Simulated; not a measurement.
# GaH6NSi: a spread of methods and bases

Aim: run GaH6NSi under a spread of inputs, and see what each costs and gives.

Program: an electronic-structure code, Gaussian basis. Level of theory: the settings change from run to run. These are calculated values, not measurements.

### 1 The geometry

An earlier PBE0-D4 in a triple-zeta def2 set relaxation fixed the geometry.

SMILES `[NH2][GaH][SiH3]`, 9 atoms, charge 0, spin multiplicity 1.

Atoms are counted from 1 here; the program's logs count them from 0.

Bond lengths: N1–Ga2 1.817 Å, N1–H4 1.006 Å, N1–H5 1.006 Å, Ga2–Si3 2.403 Å, Ga2–H6 1.567 Å, Si3–H7 1.490 Å, Si3–H8 1.490 Å, Si3–H9 1.490 Å. Angles: Ga2–N1–H4 124.1°, Ga2–N1–H5 124.0°, H4–N1–H5 111.9°, N1–Ga2–Si3 117.0°, N1–Ga2–H6 115.4°, Si3–Ga2–H6 127.6°, Ga2–Si3–H7 111.0°, Ga2–Si3–H8 111.8°, Ga2–Si3–H9 111.0°, H7–Si3–H8 107.8°, H7–Si3–H9 107.3°, H8–Si3–H9 107.8°.

### 2 wB97M-V/cc-pVTZ-DK

Options: a grid of angular degree 23, high accuracy.

The input, in.yaml:

```yaml
crystal:
  periodic: [false, false, false]
  atoms:
    - {symbol: N, position_ang: [-0.520302, 0.548591, -1.821970]}
    - {symbol: Ga, position_ang: [0.688192, 0.484799, -0.467237]}
    - {symbol: Si, position_ang: [0.020913, -0.660177, 1.536781]}
    - {symbol: H, position_ang: [-0.353351, 0.998988, -2.706171]}
    - {symbol: H, position_ang: [-1.437274, 0.137446, -1.778359]}
    - {symbol: H, position_ang: [2.056287, 1.193109, -0.753952]}
    - {symbol: H, position_ang: [0.935081, -1.799766, 1.830533]}
    - {symbol: H, position_ang: [-1.362438, -1.203262, 1.430253]}
    - {symbol: H, position_ang: [0.061192, 0.253972, 2.712922]}
basis:
  gaussian: {orbitals: cc-pVTZ-DK, final_grid: {core_spheres: 8, valence_spheres: 7, degree: 23}}
hamiltonian: {xc: {name: wB97M-V}}
accuracy: high
```

Command:

```console
dft run in.yaml --threads 2 --pin off --events-out ev --progress --plain --max-ram 4352MiB
```

What it wrote:

```text
Functional definition: wB97M-V
  name "wB97M-V"
  cite "Mardirossian & Head-Gordon, J. Chem. Phys. 144, 214110 (2016) doi:10.1063/1.4952647"
  cite "Becke, J. Chem. Phys. 107, 8554 (1997) doi:10.1063/1.475007"
  cite "Vydrov & Van Voorhis, J. Chem. Phys. 133, 244103 (2010) doi:10.1063/1.3521275"
  # Of w^i u^j: cxij and so on, Table III.
  parameter omega = 0.3/bohr
  parameter cx = 0.15
  parameter cx01 = 1.007
  parameter cx10 = 0.259
  parameter css00 = 0.443
  parameter css04 = -1.437
  parameter css10 = -4.535
  parameter css20 = -3.390
  parameter css43 = 4.278
  parameter cos00 = 1.000
  parameter cos10 = 1.358
  parameter cos20 = 2.924
  parameter cos21 = -8.812
  parameter cos60 = -1.390
  parameter cos61 = 9.142
  parameter b = 6.0
  parameter c = 0.01
  gx(w, u) = 1 - cx + cx01*u + cx10*w
  gss(w, u) = css00 + css04*u^4 + css10*w + css20*w^2 + css43*w^4*u^3
  gos(w, u) = cos00 + cos10*w + (cos20 + cos21*u)*w^2 + (cos60 + cos61*u)*w^6
  exchange = spin_sum(e_x_unif_sr(omega)*gx(b97_w, b97_u_x)) + cx*exact_x_sr(omega) + exact_x_lr(omega)
  correlation = spin_sum(e_c_pw_mod_same_spin*gss(b97_w, b97_u_same))
      + integral(e_c_pw_mod_opposite_spin*gos(b97_w_opposite, b97_u_opposite)) + vv10(b, c)
3344 factors; integrals over basis functions are off by at most 8.6e-9 eV
501 factors; integrals over basis functions are off by at most 2.0e-9 eV
mean field evaluation 1: about -62367.9198 eV, gradient 5.4e1 eV
mean field evaluation 2: about -62365.1682 eV, gradient 6.4e1 eV
mean field evaluation 4: about -62373.4280 eV, gradient 1.2e0 eV
mean field evaluation 8: about -62373.4630 eV, gradient 9.0e-2 eV
mean field evaluation 16: about -62373.4630 eV, gradient 1.1e-4 eV
mean field -62373.46303013 eV, -2292.1824881057 hartree, gradient 8.0e-8 eV, S^2 0.000000; 0 other end points of the search recorded, 0 dependent functions left out
reference -62373.46303503 eV, -2292.1824882858 hartree; 29, 29 occupied and 162, 162 virtual orbitals, 3344 factors
Total energy: -62373.46303503 eV, -2292.1824882858 hartree
Relativity: scalar
```

Wall time 35 s (2 threads of Arm Neoverse V2, shared host); peak memory 1.1 GiB.

### 3 CAM-B3LYP/def2-SVPD

Set apart from the defaults: charge +1, multiplicity 2, density fitting with def2-universal-jkfit, a grid of angular degree 47, the search for lower states set to light.

Changes to in.yaml since step 2:

```diff
@@ -13,4 +13,6 @@
 basis:
-  gaussian: {orbitals: cc-pVTZ-DK, final_grid: {core_spheres: 8, valence_spheres: 7, degree: 23}}
-hamiltonian: {xc: {name: wB97M-V}}
-accuracy: high
+  gaussian: {orbitals: def2-SVPD, fitting: {mean_field: def2-universal-jkfit}, final_grid: {core_spheres: 20, valence_spheres: 16, degree: 47}}
+total_charge: 1
+magnetization: {spin_polarized: true, initial_magnetization: 1}
+hamiltonian: {xc: {name: CAM-B3LYP}}
+scf: {lower_state_search: light}
```

Launched as before.

What it wrote:

```text
Functional definition: CAM-B3LYP
  name "CAM-B3LYP"
  cite "Yanai, Tew & Handy, Chem. Phys. Lett. 393, 51 (2004) doi:10.1016/j.cplett.2004.06.011"
  cite "Iikura, Tsuneda, Yanai & Hirao, J. Chem. Phys. 115, 3540 (2001) doi:10.1063/1.1383587"
  cite "Becke, Phys. Rev. A 38, 3098 (1988) doi:10.1103/PhysRevA.38.3098"
  cite "Lee, Yang & Parr, Phys. Rev. B 37, 785 (1988) doi:10.1103/PhysRevB.37.785"
  cite "Vosko, Wilk & Nusair, Can. J. Phys. 58, 1200 (1980) doi:10.1139/p80-159"
  parameter alpha = 0.19
  parameter beta = 0.46
  parameter omega = 0.33/bohr
  parameter ac = 0.81
  # Exact exchange under (alpha + beta erf(omega r))/r, Becke's under what is left of 1/r.
  exchange = (1 - alpha - beta)*b88_x + beta*b88_x_sr(omega) + alpha*exact_x + beta*exact_x_lr(omega)
  correlation = (1 - ac)*vwn5_c + ac*lyp_c
579 factors; integrals over basis functions are off by at most 3.7e-1 eV
579 factors; integrals over basis functions are off by at most 4.1e-4 eV
mean field evaluation 1: about -61814.0348 eV, gradient 5.5e1 eV
mean field evaluation 2: about -61780.1283 eV, gradient 8.6e1 eV
mean field evaluation 4: about -61826.3465 eV, gradient 3.2e0 eV
mean field evaluation 8: about -61826.4114 eV, gradient 2.7e-1 eV
mean field evaluation 16: about -61826.4129 eV, gradient 5.7e-4 eV
mean field evaluation 32: about -61826.4947 eV, gradient 2.8e-3 eV
mean field -61826.49470907 eV, -2272.0817730551 hartree, gradient 7.2e-6 eV, S^2 0.771843; 2 other end points of the search recorded, 0 dependent functions left out
reference -61826.49484945 eV, -2272.0817782140 hartree; 29, 28 occupied and 101, 102 virtual orbitals, 579 factors
Total energy: -61826.49484945 eV, -2272.0817782140 hartree
```

Run time: 32 s. Hardware: 2 threads of Arm Neoverse V2, shared host; peak memory 0.5 GiB.

⟨S²⟩ 0.772.

### 4 PBE0/6-31G

This run has charge +1, multiplicity 2, the search for lower states set to light.

Changes to in.yaml since step 3:

```diff
@@ -13,6 +13,6 @@
 basis:
-  gaussian: {orbitals: def2-SVPD, fitting: {mean_field: def2-universal-jkfit}, final_grid: {core_spheres: 20, valence_spheres: 16, degree: 47}}
+  gaussian: {orbitals: 6-31G}
 total_charge: 1
 magnetization: {spin_polarized: true, initial_magnetization: 1}
-hamiltonian: {xc: {name: CAM-B3LYP}}
+hamiltonian: {xc: {name: PBE0}}
 scf: {lower_state_search: light}
```

The command is unchanged.

What it wrote:

```text
Functional definition: PBE0
  name "PBE0"
  cite "Adamo & Barone, J. Chem. Phys. 110, 6158 (1999) doi:10.1063/1.478522"
  cite "Perdew, Burke & Ernzerhof, Phys. Rev. Lett. 77, 3865 (1996) doi:10.1103/PhysRevLett.77.3865"
  parent pbe
  parameter a = 0.25
  parameter kappa = 0.804
  parameter beta = 0.06672455060314922
  exchange = (1 - a)*pbe_x(kappa = kappa, mu = beta*pi^2/3) + a*exact_x
  correlation = pbe_c(beta = beta)
717 factors; integrals over basis functions are off by at most 5.9e-4 eV
mean field evaluation 1: about -61797.9528 eV, gradient 5.5e1 eV
mean field evaluation 2: about -61754.3208 eV, gradient 8.9e1 eV
mean field evaluation 4: about -61807.9632 eV, gradient 2.2e1 eV
mean field evaluation 8: about -61811.2719 eV, gradient 7.4e-1 eV
mean field evaluation 16: about -61811.3618 eV, gradient 2.5e-2 eV
mean field evaluation 32: about -61811.3398 eV, gradient 4.0e0 eV
mean field -61811.43890319 eV, -2271.5284823941 hartree, gradient 2.8e-5 eV, S^2 0.764091; 2 other end points of the search recorded, 0 dependent functions left out
reference -61811.43894090 eV, -2271.5284837800 hartree; 29, 28 occupied and 34, 35 virtual orbitals, 717 factors
Total energy: -61811.43894090 eV, -2271.5284837800 hartree
```

It took 5.5 s on 2 threads of Arm Neoverse V2, shared host.

⟨S²⟩ 0.764.

### 5 r2SCANh/pcseg-2

Set apart from the defaults: D4 dispersion.

Changes to in.yaml since step 4:

```diff
@@ -13,6 +13,4 @@
 basis:
-  gaussian: {orbitals: 6-31G}
-total_charge: 1
-magnetization: {spin_polarized: true, initial_magnetization: 1}
-hamiltonian: {xc: {name: PBE0}}
-scf: {lower_state_search: light}
+  gaussian: {orbitals: pcseg-2}
+hamiltonian: {xc: {name: r2SCANh}, dispersion: d4}
+output: {forces: true}
```

The command is unchanged.

What it wrote:

```text
Functional definition: r2SCANh
  name "r2SCANh"
  cite "Bursch, Neugebauer, Ehlert & Grimme, J. Chem. Phys. 156, 134105 (2022) doi:10.1063/5.0086040"
  cite "Furness, Kaplan, Ning, Perdew & Sun, J. Phys. Chem. Lett. 11, 8208 (2020) doi:10.1021/acs.jpclett.0c02405"
  cite "Furness, Kaplan, Ning, Perdew & Sun, J. Phys. Chem. Lett. 11, 9248 (2020) doi:10.1021/acs.jpclett.0c03077"
  parent r2scan
  parameter a = 0.1
  parameter k0 = 0.174
  parameter k1 = 0.065
  parameter a1 = 4.9479
  exchange = (1 - a)*r2scan_x(k0 = k0, k1 = k1, a1 = a1) + a*exact_x
  correlation = r2scan_c
1100 factors; their error is unknown
mean field evaluation 1: about -61834.2187 eV, gradient 6.9e1 eV
mean field evaluation 2: about -61795.3364 eV, gradient 1.2e2 eV
mean field evaluation 4: about -61843.1808 eV, gradient 6.3e0 eV
mean field evaluation 8: about -61843.3694 eV, gradient 2.8e-1 eV
mean field evaluation 16: about -61843.3695 eV, gradient 2.4e-5 eV
mean field -61843.36948210 eV, -2272.7019095256 hartree, gradient 2.4e-5 eV, S^2 0.000000; 0 other end points of the search recorded, 0 dependent functions left out
the calculation of the forces begins
reference -61843.36949957 eV, -2272.7019101676 hartree; 29, 29 occupied and 162, 162 virtual orbitals, 1100 factors
Total energy: -61843.41186586 eV, -2272.7034671001 hartree
Atom 0 at    -0.520302     0.548591    -1.821970 Å, force     0.037375     0.006601     0.021676 eV/Å
Atom 1 at     0.688192     0.484799    -0.467237 Å, force     0.054033     0.027985    -0.011924 eV/Å
Atom 2 at     0.020913    -0.660177     1.536781 Å, force    -0.007689    -0.006793     0.007369 eV/Å
Atom 3 at    -0.353351     0.998988    -2.706171 Å, force    -0.038804    -0.047665     0.072600 eV/Å
Atom 4 at    -1.437274     0.137446    -1.778359 Å, force     0.083039     0.044644    -0.021044 eV/Å
Atom 5 at     2.056287     1.193109    -0.753952 Å, force    -0.155225    -0.072572     0.014402 eV/Å
Atom 6 at     0.935081    -1.799766     1.830533 Å, force    -0.045777     0.063447    -0.019137 eV/Å
Atom 7 at    -1.362438    -1.203262     1.430253 Å, force     0.072707     0.030407     0.001925 eV/Å
Atom 8 at     0.061192     0.253972     2.712922 Å, force     0.000341    -0.046054    -0.065867 eV/Å
Dipole moment:    -0.125298     0.029630    -0.194175 e Å
```

Wall time 7 s (2 threads of Arm Neoverse V2, shared host); peak memory 0.44 GiB.

Largest force 0.172 eV/Å, dipole 1.12 D.

### 6 r2SCAN/pcseg-2

Set apart from the defaults: atoms shaken by 0.08 Å, high accuracy.

The input, in.yaml:

```yaml
crystal:
  periodic: [false, false, false]
  atoms:
    - {symbol: N, position_ang: [-0.490289, 0.492601, -1.807793]}
    - {symbol: Ga, position_ang: [0.691531, 0.489124, -0.334133]}
    - {symbol: Si, position_ang: [0.002462, -0.629010, 1.555808]}
    - {symbol: H, position_ang: [-0.322970, 1.122820, -2.750380]}
    - {symbol: H, position_ang: [-1.394716, 0.184880, -1.825992]}
    - {symbol: H, position_ang: [1.970027, 1.135134, -0.893726]}
    - {symbol: H, position_ang: [0.860639, -1.892491, 1.771963]}
    - {symbol: H, position_ang: [-1.461424, -1.105016, 1.576340]}
    - {symbol: H, position_ang: [0.117137, 0.228134, 2.726599]}
basis:
  gaussian: {orbitals: pcseg-2}
hamiltonian: {xc: {name: r2SCAN}}
accuracy: high
output: {forces: true}
```

The command is unchanged.

What it wrote:

```text
Functional definition: r2SCAN
  name "r2SCAN"
  cite "Furness, Kaplan, Ning, Perdew & Sun, J. Phys. Chem. Lett. 11, 8208 (2020) doi:10.1021/acs.jpclett.0c02405"
  cite "Furness, Kaplan, Ning, Perdew & Sun, J. Phys. Chem. Lett. 11, 9248 (2020) doi:10.1021/acs.jpclett.0c03077"
  parent r2scan
  parameter k0 = 0.174
  parameter k1 = 0.065
  parameter a1 = 4.9479
  exchange = r2scan_x(k0 = k0, k1 = k1, a1 = a1)
  correlation = r2scan_c
3399 factors; integrals over basis functions are off by at most 2.7e-8 eV
mean field evaluation 1: about -61832.4796 eV, gradient 7.4e1 eV
mean field evaluation 2: about -61775.3833 eV, gradient 1.4e2 eV
mean field evaluation 4: about -61843.0489 eV, gradient 9.4e0 eV
mean field evaluation 8: about -61843.2558 eV, gradient 2.3e-1 eV
mean field evaluation 16: about -61843.2559 eV, gradient 5.5e-5 eV
mean field -61843.25594546 eV, -2272.6977371310 hartree, gradient 4.1e-8 eV, S^2 0.000000; 0 other end points of the search recorded, 0 dependent functions left out
the calculation of the forces begins
reference -61843.25594672 eV, -2272.6977371776 hartree; 29, 29 occupied and 162, 162 virtual orbitals, 3399 factors
Total energy: -61843.25594672 eV, -2272.6977371776 hartree
Atom 0 at    -0.490289     0.492601    -1.807793 Å, force     3.667307     3.084340    -2.361939 eV/Å
Atom 1 at     0.691531     0.489124    -0.334133 Å, force    -0.783908     0.267600    -2.150789 eV/Å
Atom 2 at     0.002462    -0.629010     1.555808 Å, force    -0.680312    -1.651032     0.558094 eV/Å
Atom 3 at    -0.322970     1.122820    -2.750380 Å, force    -0.387462    -2.222796     3.385739 eV/Å
Atom 4 at    -1.394716     0.184880    -1.825992 Å, force    -2.709792    -0.951223     0.097462 eV/Å
Atom 5 at     1.970027     1.135134    -0.893726 Å, force     0.337743     0.148649     0.269346 eV/Å
Atom 6 at     0.860639    -1.892491     1.771963 Å, force    -0.404070     0.729785    -0.075812 eV/Å
Atom 7 at    -1.461424    -1.105016     1.576340 Å, force     0.764587     0.279407    -0.233429 eV/Å
Atom 8 at     0.117137     0.228134     2.726599 Å, force     0.195908     0.315270     0.511328 eV/Å
Dipole moment:    -0.096369     0.096337    -0.049466 e Å
```

Wall time 25 s (2 threads of Arm Neoverse V2, shared host); peak memory 0.85 GiB.

Largest force 5.342 eV/Å, dipole 0.70 D.

[end of part 1 of 2]
